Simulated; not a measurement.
**CFGaOS: single points with varied inputs**

How do the results and run time of CFGaOS respond when the settings are drawn wide?

Method: the settings change from run to run; program: unnamed code, Gaussian basis.

## (1) The molecule

The structure was relaxed beforehand with PBE0-D4 in a triple-zeta def2 set.

5 atoms, charge 0, spin multiplicity 1.

Atoms are counted from 1 here; the program's logs count them from 0.

Bond lengths: F1–Ga2 1.797 Å, O3–C4 1.147 Å, C4–S5 1.566 Å. Angles: O3–C4–S5 178.8°.

## (2) PBE/6-31G

This run has multiplicity 3, restricted open-shell orbitals, atoms shaken by 0.03 Å, D3(BJ) dispersion.

Contents of in.yaml:

```yaml
crystal:
  periodic: [false, false, false]
  atoms:
    - {symbol: F, position_ang: [-0.236595, -1.610412, 0.850865]}
    - {symbol: Ga, position_ang: [0.289636, -0.732486, 2.323984]}
    - {symbol: O, position_ang: [-0.474184, -0.090972, -1.901707]}
    - {symbol: C, position_ang: [-0.100864, 0.663295, -1.094797]}
    - {symbol: S, position_ang: [0.491788, 1.687906, -0.083432]}
basis:
  gaussian: {orbitals: 6-31G}
magnetization: {spin_polarized: false, initial_magnetization: 2}
hamiltonian: {xc: {name: PBE}, dispersion: d3bj}
output: {forces: true}
```

The run is started by

```
> dft run in.yaml --threads 2 --pin off --events-out ev --progress --plain --max-ram 4352MiB
```

Standard output:

```text
Functional definition: PBE
  name "PBE"
  cite "Perdew, Burke & Ernzerhof, Phys. Rev. Lett. 77, 3865 (1996) doi:10.1103/PhysRevLett.77.3865"
  parent pbe
  parameter kappa = 0.804
  parameter beta = 0.06672455060314922
  exchange = pbe_x(kappa = kappa, mu = beta*pi^2/3)
  correlation = pbe_c(beta = beta)
903 factors; their error is unknown
mean field evaluation 1: about -68969.3313 eV, gradient 6.4e1 eV
mean field evaluation 2: about -68630.2155 eV, gradient 2.1e2 eV
mean field evaluation 4: about -68980.0578 eV, gradient 2.0e1 eV
mean field evaluation 8: about -68981.1513 eV, gradient 7.1e0 eV
mean field evaluation 16: about -68969.3313 eV, gradient 6.4e1 eV
mean field evaluation 32: about -68981.5597 eV, gradient 3.2e-5 eV
mean field evaluation 64: about -68980.7457 eV, gradient 4.4e0 eV
mean field evaluation 96: about -68981.4956 eV, gradient 2.7e0 eV
mean field -68981.55968832 eV, -2535.0255611651 hartree, gradient 3.6e-6 eV, S^2 2.000000; 6 other end points of the search recorded, 0 dependent functions left out
the calculation of the forces begins
reference -68981.55972953 eV, -2535.0255626797 hartree; 36, 34 occupied and 33, 35 virtual orbitals, 903 factors
Total energy: -68981.68526534 eV, -2535.0301760355 hartree
Atom 0 at    -0.236595    -1.610412     0.850865 Å, force    -0.076518    -0.136312    -0.207643 eV/Å
Atom 1 at     0.289636    -0.732486     2.323984 Å, force     0.095488     0.368813    -0.020655 eV/Å
Atom 2 at    -0.474184    -0.090972    -1.901707 Å, force    -0.977894    -1.620565    -1.693644 eV/Å
Atom 3 at    -0.100864     0.663295    -1.094797 Å, force    -0.192775    -0.621249    -0.573699 eV/Å
Atom 4 at     0.491788     1.687906    -0.083432 Å, force     1.151699     2.009312     2.495641 eV/Å
Dipole moment:     0.141543     0.347361     0.271225 e Å
```

Wall time 9.5 s (2 threads of Arm Neoverse V1, shared host).

Largest force 3.405 eV/Å, dipole 2.22 D.

## (3) B3LYP5/def2-mTZVPP

Set apart from the defaults: charge -1, multiplicity 2, a point charge of -1.00 e beside it, the search for lower states set to full.

Contents of in.yaml:

```yaml
crystal:
  periodic: [false, false, false]
  atoms:
    - {symbol: F, position_ang: [-0.265217, -1.587883, 0.823591]}
    - {symbol: Ga, position_ang: [0.333468, -0.699949, 2.266837]}
    - {symbol: O, position_ang: [-0.458489, -0.098741, -1.909895]}
    - {symbol: C, position_ang: [-0.055710, 0.640215, -1.131175]}
    - {symbol: S, position_ang: [0.495748, 1.672658, -0.090757]}
basis:
  gaussian: {orbitals: def2-mTZVPP, point_charges: [{charge: -1.00, position_ang: [3.668, -0.086, 0.422]}]}
total_charge: -1
magnetization: {spin_polarized: true, initial_magnetization: 1}
hamiltonian: {xc: {name: B3LYP5}}
scf: {lower_state_search: full}
output: {forces: true}
```

The command is unchanged.

Standard output:

```text
Functional definition: B3LYP5
  name "B3LYP5"
  cite "Stephens, Devlin, Chabalowski & Frisch, J. Phys. Chem. 98, 11623 (1994) doi:10.1021/j100096a001"
  cite "Becke, Phys. Rev. A 38, 3098 (1988) doi:10.1103/PhysRevA.38.3098"
  cite "Lee, Yang & Parr, Phys. Rev. B 37, 785 (1988) doi:10.1103/PhysRevB.37.785"
  cite "Vosko, Wilk & Nusair, Can. J. Phys. 58, 1200 (1980) doi:10.1139/p80-159"
  parameter a0 = 0.2
  parameter ax = 0.72
  parameter ac = 0.81
  exchange = (1 - a0 - ax)*slater_x + ax*b88_x + a0*exact_x
  correlation = (1 - ac)*vwn5_c + ac*lyp_c
1169 factors; integrals over basis functions are off by at most 1.0e-3 eV
mean field evaluation 1: about -69008.2468 eV, gradient 2.1e1 eV
mean field evaluation 2: about -69008.2509 eV, gradient 2.1e1 eV
mean field evaluation 4: about -69009.6851 eV, gradient 7.1e0 eV
mean field evaluation 8: about -69009.8608 eV, gradient 4.4e-1 eV
mean field evaluation 16: about -69009.8636 eV, gradient 1.2e-2 eV
mean field evaluation 32: about -69009.8637 eV, gradient 1.3e-4 eV
mean field evaluation 64: about -69009.3201 eV, gradient 7.3e0 eV
mean field evaluation 96: about -69009.8637 eV, gradient 8.3e-5 eV
mean field evaluation 128: about -69009.8637 eV, gradient 1.5e-4 eV
mean field -69009.86366545 eV, -2536.0657131397 hartree, gradient 2.6e-5 eV, S^2 0.756048; 10 other end points of the search recorded, 0 dependent functions left out
the calculation of the forces begins
reference -69009.86389318 eV, -2536.0657215086 hartree; 36, 35 occupied and 94, 95 virtual orbitals, 1169 factors
Total energy: -69009.86389318 eV, -2536.0657215086 hartree
Atom 0 at    -0.265217    -1.587883     0.823591 Å, force    -0.628391    -0.647027    -1.152535 eV/Å
Atom 1 at     0.333468    -0.699949     2.266837 Å, force     0.517992     0.660465     1.484126 eV/Å
Atom 2 at    -0.458489    -0.098741    -1.909895 Å, force    -1.561137    -2.748539    -2.679167 eV/Å
Atom 3 at    -0.055710     0.640215    -1.131175 Å, force     1.353653     2.580509     1.660707 eV/Å
Atom 4 at     0.495748     1.672658    -0.090757 Å, force     0.021899     0.128651     0.701673 eV/Å
Dipole moment:     0.538119     0.455169    -0.185009 e Å
```

It took 24 s on 2 threads of Arm Neoverse V1, shared host; peak memory 0.68 GiB.

Largest force 4.144 eV/Å, ⟨S²⟩ 0.756.

## (4) RPA/def2-TZVPP

Options: unrestricted orbitals, a grid of angular degree 23, a point charge of -1.00 e beside it, correlated electrons set to all.

Contents of in.yaml:

```yaml
crystal:
  periodic: [false, false, false]
  atoms:
    - {symbol: F, position_ang: [-0.265217, -1.587883, 0.823591]}
    - {symbol: Ga, position_ang: [0.333468, -0.699949, 2.266837]}
    - {symbol: O, position_ang: [-0.458489, -0.098741, -1.909895]}
    - {symbol: C, position_ang: [-0.055710, 0.640215, -1.131175]}
    - {symbol: S, position_ang: [0.495748, 1.672658, -0.090757]}
basis:
  gaussian: {orbitals: def2-TZVPP, final_grid: {core_spheres: 8, valence_spheres: 7, degree: 23}, point_charges: [{charge: -1.00, position_ang: [4.482, -0.889, 0.593]}]}
magnetization: {spin_polarized: true, initial_magnetization: 0}
hamiltonian: {xc: {name: PBE0}}
correlation: {method: rpa, electrons: all}
```

The command is unchanged.

Standard output:

```text
Functional definition: PBE0
  name "PBE0"
  cite "Adamo & Barone, J. Chem. Phys. 110, 6158 (1999) doi:10.1063/1.478522"
  cite "Perdew, Burke & Ernzerhof, Phys. Rev. Lett. 77, 3865 (1996) doi:10.1103/PhysRevLett.77.3865"
  parent pbe
  parameter a = 0.25
  parameter kappa = 0.804
  parameter beta = 0.06672455060314922
  exchange = (1 - a)*pbe_x(kappa = kappa, mu = beta*pi^2/3) + a*exact_x
  correlation = pbe_c(beta = beta)
1175 factors; integrals over basis functions are off by at most 7.9e-4 eV
mean field evaluation 1: about -68995.4360 eV, gradient 4.5e1 eV
mean field evaluation 2: about -68995.5300 eV, gradient 4.5e1 eV
mean field evaluation 4: about -69001.9614 eV, gradient 1.2e1 eV
mean field evaluation 8: about -69002.5042 eV, gradient 8.9e-1 eV
mean field evaluation 16: about -69002.5129 eV, gradient 2.4e-4 eV
mean field -69002.51294575 eV, -2535.7955791733 hartree, gradient 3.6e-6 eV, S^2 0.000000; 0 other end points of the search recorded, 0 dependent functions left out
reference -68929.11656112 eV, -2533.0983117879 hartree; 35, 35 occupied and 148, 148 virtual orbitals, 1175 factors
Total energy: -68979.54926230 eV, -2534.9516793719 hartree
```

Wall time 13 s (2 threads of Arm Neoverse V1, shared host); peak memory 0.57 GiB.

⟨S²⟩ 0.000.

## (5) wB97X-V/def2-mTZVPP

This run has finite nuclei, a point charge of 2.00 e beside it.

Contents of in.yaml:

```yaml
crystal:
  periodic: [false, false, false]
  atoms:
    - {symbol: F, position_ang: [-0.265217, -1.587883, 0.823591]}
    - {symbol: Ga, position_ang: [0.333468, -0.699949, 2.266837]}
    - {symbol: O, position_ang: [-0.458489, -0.098741, -1.909895]}
    - {symbol: C, position_ang: [-0.055710, 0.640215, -1.131175]}
    - {symbol: S, position_ang: [0.495748, 1.672658, -0.090757]}
basis:
  gaussian: {orbitals: def2-mTZVPP, nuclear_model: gaussian, point_charges: [{charge: 2.00, position_ang: [3.808, -0.249, 0.730]}]}
hamiltonian: {xc: {name: wB97X-V}}
output: {forces: true}
```

Same command.

Standard output:

```text
Functional definition: wB97X-V
  name "wB97X-V"
  cite "Mardirossian & Head-Gordon, Phys. Chem. Chem. Phys. 16, 9904 (2014) doi:10.1039/C3CP54374A"
  cite "Becke, J. Chem. Phys. 107, 8554 (1997) doi:10.1063/1.475007"
  cite "Vydrov & Van Voorhis, J. Chem. Phys. 133, 244103 (2010) doi:10.1063/1.3521275"
  parameter omega = 0.3/bohr
  parameter cx = 0.167
  parameter cx1 = 0.603
  parameter cx2 = 1.194
  parameter css0 = 0.556
  parameter css1 = -0.257
  parameter cos0 = 1.219
  parameter cos1 = -1.850
  parameter b = 6.0
  parameter c = 0.01
  exchange = spin_sum(e_x_unif_sr(omega)*poly(b97_u_x, 1 - cx, cx1, cx2)) + cx*exact_x_sr(omega) + exact_x_lr(omega)
  correlation = spin_sum(e_c_pw_same_spin*poly(b97_u_same, css0, css1))
      + integral(e_c_pw_opposite_spin*poly(b97_u_opposite, cos0, cos1)) + vv10(b, c)
1142 factors; their error is unknown
288 factors; integrals over basis functions are off by at most 1.0e-5 eV
mean field evaluation 1: about -69005.4855 eV, gradient 5.3e1 eV
mean field evaluation 2: about -68998.8957 eV, gradient 8.9e1 eV
mean field evaluation 4: about -69010.2182 eV, gradient 2.3e0 eV
mean field evaluation 8: about -69010.2325 eV, gradient 1.1e-1 eV
mean field evaluation 16: about -69010.4260 eV, gradient 2.3e-4 eV
mean field -69010.42595865 eV, -2536.0863770335 hartree, gradient 1.2e-5 eV, S^2 0.000000; 0 other end points of the search recorded, 0 dependent functions left out
the calculation of the forces begins
reference -69010.42595688 eV, -2536.0863769684 hartree; 35, 35 occupied and 95, 95 virtual orbitals, 1142 factors
Total energy: -69010.42595688 eV, -2536.0863769684 hartree
Atom 0 at    -0.265217    -1.587883     0.823591 Å, force     0.274049     0.306894     0.320117 eV/Å
Atom 1 at     0.333468    -0.699949     2.266837 Å, force     0.331429    -0.232072    -0.488620 eV/Å
Atom 2 at    -0.458489    -0.098741    -1.909895 Å, force     0.276986     0.492576     0.565265 eV/Å
Atom 3 at    -0.055710     0.640215    -1.131175 Å, force    -0.819357    -1.375572    -1.488017 eV/Å
Atom 4 at     0.495748     1.672658    -0.090757 Å, force     0.867649     0.696068     0.940377 eV/Å
Dipole moment:    -0.825879     0.301851     0.324469 e Å
```

It took 8.5 s on 2 threads of Arm Neoverse V1, shared host; peak memory 0.44 GiB.

Largest force 2.186 eV/Å, dipole 4.50 D.

(Continued in part 2 of 2.)
